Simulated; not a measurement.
**N: short molecular dynamics**

This session takes N and sets out to follow short trajectories in a supercell.

Computed with an electronic-structure code (DFT PBEsol, scalar-relativistic, plane waves, PAW, unless a step's input says otherwise).

### 1 The structure to begin with

The structure is tetragonal, space group P4_2/mnm (No. 136). The conventional cell has a = 4.084 Å, b = 4.084 Å, c = 5.346 Å, α = 90.00°, β = 90.00°, γ = 90.00°. N (site symmetry m2m) has 1 N at 1.11 Å as nearest neighbours.

As a file:

```
N
1.0
     4.08406    4.08406   -5.34591
    -4.08406    4.08406    5.34591
     4.08406   -4.08406    5.34591
N
16
Direct
  0.90428 0.45214 0.45214
  0.90428 0.95214 0.95214
  0.40428 0.95214 0.45214
  0.40428 0.45214 0.95214
  0.50000 0.45214 0.54786
  0.50000 0.95214 0.04786
  0.00000 0.95214 0.54786
  0.00000 0.45214 0.04786
  0.09572 0.04786 0.04786
  0.09572 0.54786 0.54786
  0.59572 0.54786 0.04786
  0.59572 0.04786 0.54786
  0.50000 0.54786 0.45214
  0.50000 0.04786 0.95214
  0.00000 0.04786 0.45214
  0.00000 0.54786 0.95214
```

It goes back to an entry of the Materials Project, which need not be the stable form.

No relaxation comes first: the listed cell is the starting point.

### 2 Reference: the perfect supercell

File input.yaml:

```yaml
crystal:
  lattice:
    - [4.08406197, 4.08406197, -5.34591325]
    - [-4.08406197, 4.08406197, 5.34591325]
    - [4.08406197, -4.08406197, 5.34591325]
  atoms:
    - { symbol: "N", position: [0.9042752, 0.4521376, 0.4521376] }
    - { symbol: "N", position: [0.9042752, 0.9521376, 0.9521376] }
    - { symbol: "N", position: [0.4042752, 0.9521376, 0.4521376] }
    - { symbol: "N", position: [0.4042752, 0.4521376, 0.9521376] }
    - { symbol: "N", position: [0.5, 0.4521376, 0.5478624] }
    - { symbol: "N", position: [0.5, 0.9521376, 0.0478624] }
    - { symbol: "N", position: [0.0, 0.9521376, 0.5478624] }
    - { symbol: "N", position: [0.0, 0.4521376, 0.0478624] }
    - { symbol: "N", position: [0.0957248, 0.0478624, 0.0478624] }
    - { symbol: "N", position: [0.0957248, 0.5478624, 0.5478624] }
    - { symbol: "N", position: [0.5957248, 0.5478624, 0.0478624] }
    - { symbol: "N", position: [0.5957248, 0.0478624, 0.5478624] }
    - { symbol: "N", position: [0.5, 0.5478624, 0.4521376] }
    - { symbol: "N", position: [0.5, 0.0478624, 0.9521376] }
    - { symbol: "N", position: [0.0, 0.0478624, 0.4521376] }
    - { symbol: "N", position: [0.0, 0.5478624, 0.9521376] }
  symmetry: { detect: false }
basis:
  ecutwfc: 420
kpoints:
  mp_grid: { grid: [2, 2, 2], shift: [0.5, 0.5, 0.5] }
hamiltonian:
  xc: pbesol
scf:
  occupations: { method: gaussian, width: 0.1 }
output:
  forces: true
  stress: true
  eigenvalues: true
```

Launch:

```bash
dft run input.yaml --threads 4 --pin off --max-ram 5120MiB --backend cpu --events-out ev --progress --plain --runs-dir out
```

The log of the run (excerpt; [...] marks lines left out):

```text
Warning: RAYON_NUM_THREADS=4 ignored (pool sized by the plan → 4); use --threads N
[...]
Pseudopotentials: kind: paw
Pseudopotential: N, paw, valence charge 5, recommended cutoff 420 eV (normal), N.paw
Functional definition: PBEsol
[...]
Crystal: 16 atoms, lattice volume = 356.670 Å³
Basis set: ecut = 420 eV, 7013 PW (Γ), exchange–correlation on 108×108×108 points (8 copies of the dense FFT grid, shifted against one another)
Bands: 56, of which v1, the nominal top of the filled ones, is band 40 counted from 1 (39 counted from 0)
Symmetry: 1 space group operations
k-points: 4 of 8 (time reversal used)
[...]
SCF iter   1: F=—  HF=-6055.584658 eV  |F-HF|=—  |Δ(HF+E_count)|=         —  Δρ=6.75e-3  dr2=1.49e-1  ethr=1.77e-3  ⟨swp⟩=6.8  Hψ=868  notcnv=0
[...]
SCF iter   8: F=-6055.597632 eV  HF=-6055.597632 eV  |F-HF|=1.22e-9  |Δ(HF+E_count)|=   8.85e-8  Δρ=3.20e-6  dr2=1.93e-8  ethr=1.25e-10  ⟨swp⟩=6.2  Hψ=941  notcnv=0
[...]
SCF converged after 8 iterations
Free energy (F): -6055.597632 eV
[...]
E sigma→0 (E₀):  -6055.597632 eV
Fermi energy:    -1.964754 eV
[...]
--- Forces (eV/Å), atoms counted from 1 ---
  atom   1  N      0.60876132     0.60875791     0.00000110
  atom   2  N      0.60876276     0.60875427    -0.00000411
  atom   3  N      0.60879634     0.60880173    -0.00000258
  atom   4  N      0.60877594     0.60878086    -0.00000176
  atom   5  N     -0.60877392     0.60877634    -0.00000117
  atom   6  N     -0.60880432     0.60879107     0.00000117
  atom   7  N     -0.60875922     0.60875869    -0.00000172
  atom   8  N     -0.60870618     0.60870882    -0.00000022
[...]
--- Stress (GPa, compression-positive) ---
       -1.396148      -0.000009      -0.000000
       -0.000008      -1.396148      -0.000000
        0.000000       0.000000       0.322340
  P = ⅓ Tr σ = -0.8233 GPa (-8.233 kbar)
--- Band table (eV) ---
[...]
```

Wall time 1.8 s (4 threads of an x86-64 CPU, shared host); peak memory 0.68 GiB.

### 3 A trajectory at 800 K

65 steps of 1 fs with a Langevin thermostat and barostat, velocities drawn for 800 K, at 1.02 times the reference volume, target pressure 0 GPa.

Changes to input.yaml since step 2:

```diff
@@ -2,5 +2,5 @@
   lattice:
-    - [4.08406197, 4.08406197, -5.34591325]
-    - [-4.08406197, 4.08406197, 5.34591325]
-    - [4.08406197, -4.08406197, 5.34591325]
+    - [4.1111095263, 4.1111095263, -5.3813176808]
+    - [-4.1111095263, 4.1111095263, 5.3813176808]
+    - [4.1111095263, -4.1111095263, 5.3813176808]
   atoms:
@@ -22,3 +22,2 @@
     - { symbol: "N", position: [0.0, 0.5478624, 0.9521376] }
-  symmetry: { detect: false }
 basis:
@@ -30,3 +29,5 @@
 scf:
-  occupations: { method: gaussian, width: 0.1 }
+  occupations: { method: fermi_dirac, width: 0.0689 }
+  lower_state_search: "off"
+  convergence: { dr2_threshold: 1.0e-07 }
 output:
@@ -34,2 +35,10 @@
   stress: true
-  eigenvalues: true
+md:
+  timestep: 1.0
+  n_steps: 65
+  ensemble: npt_langevin
+  temperature: 800.0
+  initial_velocities: maxwell_boltzmann
+  seed: 34341
+  friction: 0.02
+  pressure: 0.0
```

Launch:

```bash
dft run input.yaml --threads 4 --pin off --max-ram 5120MiB --backend cpu --events-out ev --progress --plain --runs-dir out
```

The log of the run (excerpt; [...] marks lines left out):

```text
Warning: md: disabling space-group detection — thermal motion breaks the input geometry's symmetry, so no spatial operation reduces the k-mesh or symmetrises the density; time reversal is kept, so that k and −k are solved as one point where they differ and the mesh holds both, and exact [...]
Warning: md.ensemble: scf.convergence.dr2_threshold = 1e-7 eV (the SCF's general default) is looser than the 8e-8 eV advised for a trajectory that moves its cell on the stress, at its friction, temperature and timestep (5e-9 eV for each atom of the cell: 16). What an SCF threshold leaves [...]
Warning: RAYON_NUM_THREADS=4 ignored (pool sized by the plan → 4); use --threads N
[...]
[... 3 set-up lines as earlier in the session ...]
[...]
Crystal: 16 atoms, lattice volume = 363.803 Å³
Basis set: ecut = 420 eV (smoothed over ±3.0 %; plane waves to 437.0 eV, density to 1747.9 eV), 7571 PW (Γ), exchange–correlation on 120×120×120 points (8 copies of the dense FFT grid, shifted against one another)
Bands: 56, of which v1, the nominal top of the filled ones, is band 40 counted from 1 (39 counted from 0)
[...]
k-points: 4 of 8 (time reversal used)
[...]
SCF iter   1: F=—  HF=-6055.520236 eV  |F-HF|=—  |Δ(HF+E_count)|=         —  Δρ=6.78e-3  dr2=1.54e-1  ethr=1.77e-3  ⟨swp⟩=7.0  Hψ=881  notcnv=0
[...]
md step     0: t =     0.00 fs  T =   750.0 K  F+E_penalty+E_count = -6055.53176751 eV  E_kin = 1.551120 eV  conserved = -6054.38715219 eV  P_inst = -1.6517 GPa  V = 363.8034 Å³  selection 1  (8 SCF iters)
[...]
md step     4: t =     4.00 fs  T =   630.5 K  F+E_penalty+E_count = -6055.44310238 eV  E_kin = 1.304017 eV  conserved = -6054.38212825 eV  P_inst = -0.6979 GPa  V = 363.9056 Å³  selection 1  (7 SCF iters)
[...]
md step     8: t =     8.00 fs  T =   618.4 K  F+E_penalty+E_count = -6055.56088869 eV  E_kin = 1.278891 eV  conserved = -6054.38987347 eV  P_inst = 1.8155 GPa  V = 364.9898 Å³  selection 1  (6 SCF iters)
[...]
md step    12: t =    12.00 fs  T =   677.4 K  F+E_penalty+E_count = -6055.48397047 eV  E_kin = 1.400949 eV  conserved = -6054.38530411 eV  P_inst = 1.5766 GPa  V = 367.8613 Å³  selection 1  (6 SCF iters)
[...]
md step    16: t =    16.00 fs  T =   656.0 K  F+E_penalty+E_count = -6055.49784502 eV  E_kin = 1.356642 eV  conserved = -6054.38515214 eV  P_inst = -0.6026 GPa  V = 371.5365 Å³  selection 1  (7 SCF iters)
md step    17: t =    17.00 fs  T =   643.1 K  F+E_penalty+E_count = -6055.42169543 eV  E_kin = 1.329993 eV  conserved = -6054.38462863 eV  P_inst = -0.5186 GPa  V = 372.2340 Å³  selection 1  (6 SCF iters)
```

### 4 More of the same log: dynamics (npt_langevin) at 800 K, volume x 1.02

The log, continued (excerpt; [...] marks lines left out):

```text
md step    18: t =    18.00 fs  T =   595.3 K  F+E_penalty+E_count = -6055.37922528 eV  E_kin = 1.231145 eV  conserved = -6054.38277549 eV  P_inst = -0.4446 GPa  V = 372.9775 Å³  selection 1  (6 SCF iters)
[...]
md step    30: t =    30.00 fs  T =   488.2 K  F+E_penalty+E_count = -6055.43655687 eV  E_kin = 1.009586 eV  conserved = -6054.38486470 eV  P_inst = 0.4024 GPa  V = 383.9749 Å³  selection 1  (8 SCF iters)
[...]
md step    42: t =    42.00 fs  T =   535.4 K  F+E_penalty+E_count = -6055.47760705 eV  E_kin = 1.107396 eV  conserved = -6054.38878292 eV  P_inst = 0.9305 GPa  V = 398.4141 Å³  selection 2  (11 SCF iters)
[...]
md step    54: t =    54.00 fs  T =   586.6 K  F+E_penalty+E_count = -6055.41353321 eV  E_kin = 1.213261 eV  conserved = -6054.39012577 eV  P_inst = 0.9646 GPa  V = 415.5560 Å³  selection 2  (7 SCF iters)
[...]
  atom   5  N      1.71720572    -2.83330280    -0.54739027
  atom   6  N      2.74719488    -4.69320504    -3.17205427
  atom   7  N     -1.80855039     0.68737708     0.11419097
  atom   8  N     -0.49326977     0.23026161     0.18887607
[...]
--- Stress (GPa, compression-positive) ---
        0.430029      -1.424782       0.356725
       -1.424782       1.592429       1.952007
        0.356725       1.952001       1.024023
  P = ⅓ Tr σ = 1.0155 GPa (10.155 kbar)
--- MD trajectory: 65 steps, t = 0.0 → 65.0 fs ---
  final state: T = 750.9 K   F+E_penalty+E_count = -6055.24339282 eV   E_kin = 1.552903 eV
  conserved energy: peak-to-peak 1.462e-2 eV (9.137e-4 eV/atom) at the most on one of 2 selections of grids, which stood over 23.0 fs
  cell: V = 431.4384 Å³ at the end; means of 66 rows, the approach among them: V = 390.4720 Å³, P_inst = 0.3514 GPa
  mean static stress (GPa): xx -0.1794  yy -0.0806  zz 0.2835  yz 0.0168  xz 0.0990  xy 0.3276
  the result is of one more SCF, on plane waves selected at the last cell: its energy does not rank with the rows'
```

It took 1.8 min on 4 threads of an x86-64 CPU, shared host; peak memory 0.86 GiB.

### 5 Traces and frames

Every 3 steps (energy changes from step 0; pressure with its kinetic part):

```tsv
time (fs)	T (K)	potential (meV/atom)	pressure (GPa)
0.0	750	0.0	-1.7
3.0	616	5.9	-1.1
6.0	650	-2.9	0.6
9.0	582	3.7	2.2
12.0	677	3.0	1.6
15.0	749	-2.3	-0.3
18.0	595	9.5	-0.4
21.0	651	-0.7	0.5
24.0	564	4.0	1.5
27.0	580	-0.1	1.5
30.0	488	6.0	0.4
33.0	534	6.7	-0.8
36.0	577	2.1	0.1
39.0	634	5.1	1.4
42.0	535	3.4	0.9
45.0	496	7.0	-0.3
48.0	534	4.2	-0.7
51.0	536	9.1	0.3
54.0	587	7.4	1.0
57.0	579	9.9	0.2
60.0	704	17.2	-0.4
63.0	811	20.0	0.3
```

Positions and forces at chosen times:

```xyz
16
Lattice="4.242 4.242 -5.553 -4.242 4.242 5.553 4.242 -4.242 5.553" Properties=species:S:1:pos:R:3:forces:R:3 pbc="T T T" time_fs=43.0 T_K=493
N     3.860    3.814   -0.019   -1.958   -2.660    0.665
N     3.857    3.861    5.568    0.056    0.047    0.017
N    -0.595    4.285    5.193    1.211    0.817    0.500
N     4.099   -0.197    5.327   -2.595   -2.335   -0.202
N     2.557    1.627    3.070   -1.621    1.723    0.329
N    -1.808    6.416    2.841   -1.559    1.714    0.690
N    -1.748    1.816    8.083   -1.215    0.480    0.043
N    -1.738    1.913    2.657    1.427   -0.787   -0.078
N     0.479    0.233    0.304   -0.079   -0.008   -0.022
N     0.242    0.426    5.328    1.966    2.677   -0.614
N     0.647    4.772   -0.141    2.503    2.356    0.323
N     4.507    0.648   -0.001   -1.183   -0.861   -0.494
N     1.807    2.438    3.240    1.609   -1.701   -0.398
N     5.978   -1.261    3.169    1.569   -1.820   -0.833
N     1.462   -2.022    2.555    1.273   -0.466    0.003
N     1.553   -1.802    8.257   -1.405    0.823    0.069
16
Lattice="4.352 4.352 -5.696 -4.352 4.352 5.696 4.352 -4.352 5.696" Properties=species:S:1:pos:R:3:forces:R:3 pbc="T T T" time_fs=65.0 T_K=751
N     3.787    3.992    0.010    2.916    3.817   -1.454
N     4.038    3.997    5.762   -2.360   -2.075   -1.010
N    -0.662    4.620    5.086   -1.881   -0.928   -1.096
N     4.270   -0.142    5.395    1.136    0.873    0.316
N     2.633    1.615    3.349    1.717   -2.833   -0.547
N    -1.948    6.714    2.819    2.747   -4.693   -3.172
N    -1.876    1.880    8.333   -1.808    0.688    0.114
N    -1.822    2.077    2.564   -0.493    0.230    0.189
N     0.456    0.324    0.398    2.363    2.102    1.012
N     0.089    0.511    5.367   -2.863   -3.814    1.513
N     0.799    4.863   -0.129   -1.263   -0.829   -0.162
N     4.555    0.682   -0.104    1.896    0.897    1.118
N     2.078    2.525    3.508   -1.748    2.861    0.471
N     6.285   -1.201    3.351   -2.716    4.582    2.993
N     1.433   -2.082    2.698    1.854   -0.673   -0.083
N     1.581   -1.842    8.623    0.504   -0.205   -0.201
```

Pair distribution functions g(r) over the second half, up to half the cell's height:

```tsv
r (Å)	N-N
1.05	8.1
1.15	8.6
1.25	0.0
1.35	0.0
1.45	0.0
1.55	0.0
1.65	0.0
1.75	0.0
1.85	0.0
1.95	0.0
2.05	0.0
2.15	0.0
2.25	0.0
2.35	0.0
2.45	0.0
2.55	0.0
2.65	0.0
2.75	0.0
2.85	0.0
```

### 6 A check of the last frame with more k-points

File input.yaml:

```yaml
crystal:
  lattice:
    - [4.3515408041, 4.3515408041, -5.6960349313]
    - [-4.3515408041, 4.3515408041, 5.6960349313]
    - [4.3515408041, -4.3515408041, 5.6960349313]
  atoms:
    - { symbol: "N", position: [0.8938151814, 0.4594950941, 0.4360252016] }
    - { symbol: "N", position: [0.9231546028, 0.965049038, 0.9697723185] }
    - { symbol: "N", position: [0.4547995703, 0.9773433139, 0.3704153201] }
    - { symbol: "N", position: [0.4742453098, 0.4572102166, 0.9641877162] }
    - { symbol: "N", position: [0.4881557224, 0.4795493811, 0.5965603503] }
    - { symbol: "N", position: [0.5476045567, 0.0188410687, 0.0235989587] }
    - { symbol: "N", position: [0.0003810329, 0.9474518487, 0.5158727895] }
    - { symbol: "N", position: [0.0293364884, 0.4637666685, 0.015733622] }
    - { symbol: "N", position: [0.0895564326, 0.0721247334, 0.0872989958] }
    - { symbol: "N", position: [0.0689469796, 0.5297719773, 0.4813640349] }
    - { symbol: "N", position: [0.6505627747, 0.5474545671, 0.0804923864] }
    - { symbol: "N", position: [0.6017139875, 0.0692614151, 0.5142118754] }
    - { symbol: "N", position: [0.5288366735, 0.5980539779, 0.5466998304] }
    - { symbol: "N", position: [0.584160405, 0.1562140657, 0.0163036944] }
    - { symbol: "N", position: [0.9255130275, 0.9976747481, 0.4015636495] }
    - { symbol: "N", position: [0.9700024004, 0.5452680898, 0.9385474788] }
basis:
  ecutwfc: 420
kpoints:
  mp_grid: { grid: [4, 4, 4] }
hamiltonian:
  xc: pbesol
scf:
  occupations: { method: fermi_dirac, width: 0.0689 }
output:
  forces: true
  stress: true
  eigenvalues: true
  populations: true
```

Launch:

```bash
dft run input.yaml --threads 4 --pin off --max-ram 5120MiB --backend cpu --events-out ev --progress --plain --runs-dir out
```

The log of the run (excerpt; [...] marks lines left out):

```text
Warning: RAYON_NUM_THREADS=4 ignored (pool sized by the plan → 4); use --threads N
[...]
[... 3 set-up lines as earlier in the session ...]
[...]
Crystal: 16 atoms, lattice volume = 431.438 Å³
Basis set: ecut = 420 eV, 8391 PW (Γ), exchange–correlation on 120×120×120 points (8 copies of the dense FFT grid, shifted against one another)
Bands: 56, of which v1, the nominal top of the filled ones, is band 40 counted from 1 (39 counted from 0)
[... 1 set-up line as earlier in the session ...]
Space group: P1 (ITA 1), of the structure as read, at distance tolerance 7.6e-5 Å
k-points: 36 of 64 (time reversal used)
[...]
SCF iter   1: F=—  HF=-6055.216802 eV  |F-HF|=—  |Δ(HF+E_count)|=         —  Δρ=6.60e-3  dr2=1.80e-1  ethr=1.77e-3  ⟨swp⟩=5.5  Hψ=8256  notcnv=0
[...]
  atom   4  N      1.13578451     0.87331882     0.31614120
  atom   5  N      1.71721529    -2.83355798    -0.54713969
  atom   6  N      2.74746733    -4.69307624    -3.17226120
  atom   7  N     -1.80837016     0.68752152     0.11444781
  atom   8  N     -0.49313944     0.23019247     0.18877355
[...]
--- Stress (GPa, compression-positive) ---
        0.431992      -1.424727       0.356713
       -1.424727       1.594360       1.951674
        0.356713       1.951675       1.023961
  P = ⅓ Tr σ = 1.0168 GPa (10.168 kbar)
--- Band table (eV; the first three rows and the last of 36) ---
[...]
--- Löwdin populations: 16 sites ---
  site symbol       q [e]
     0      N      4.9185
     1      N      4.9044
     2      N      4.9046
     3      N      4.9070
     4      N      4.9069
     5      N      4.8945
     6      N      4.9078
     7      N      4.9098
     8      N      4.9026
     9      N      4.9168
    10      N      4.9180
    11      N      4.9055
    12      N      4.9020
    13      N      4.9093
    14      N      4.9151
    15      N      4.9085
  spilling = 0.018360 (of n_electrons = 80.000000)
```

It took 16 s on 4 threads of an x86-64 CPU, shared host; peak memory 1.2 GiB.

Site by site:

```tsv
atom	Löwdin electrons
N1	4.92
N2	4.90
N3	4.90
N4	4.91
N5	4.91
N6	4.89
N7	4.91
N8	4.91
N9	4.90
N10	4.92
N11	4.92
N12	4.91
N13	4.90
N14	4.91
N15	4.92
N16	4.91
```

The Löwdin counts miss 1.47 of the 80 electrons, which the atomic orbitals do not span, so they are no charges.

Against the trajectory's mesh the free energy moves by -0.1 meV/atom and the forces by up to 0.000 eV/Å.

### 7 Summary of results

| quantity | value |
| --- | --- |
| mean temperature, second half (800 K run) | 592 K, spread 90 K |
| mean pressure, second half (800 K run) | 0.2 GPa |
| mean potential energy above the perfect cell (800 K run) | 13 meV/atom |
| mean volume, second half (800 K run) | 25.54 Å³/atom |
| mean square move, first to last frame (800 K run) | N 0.31 Å² |

Over the second half of the 800 K run the temperature averages 592 K, with a standard deviation of 90 K. The coarse mesh of the trajectory leaves force errors of up to 0.00 eV/Å. The trajectories are far too short for converged averages.
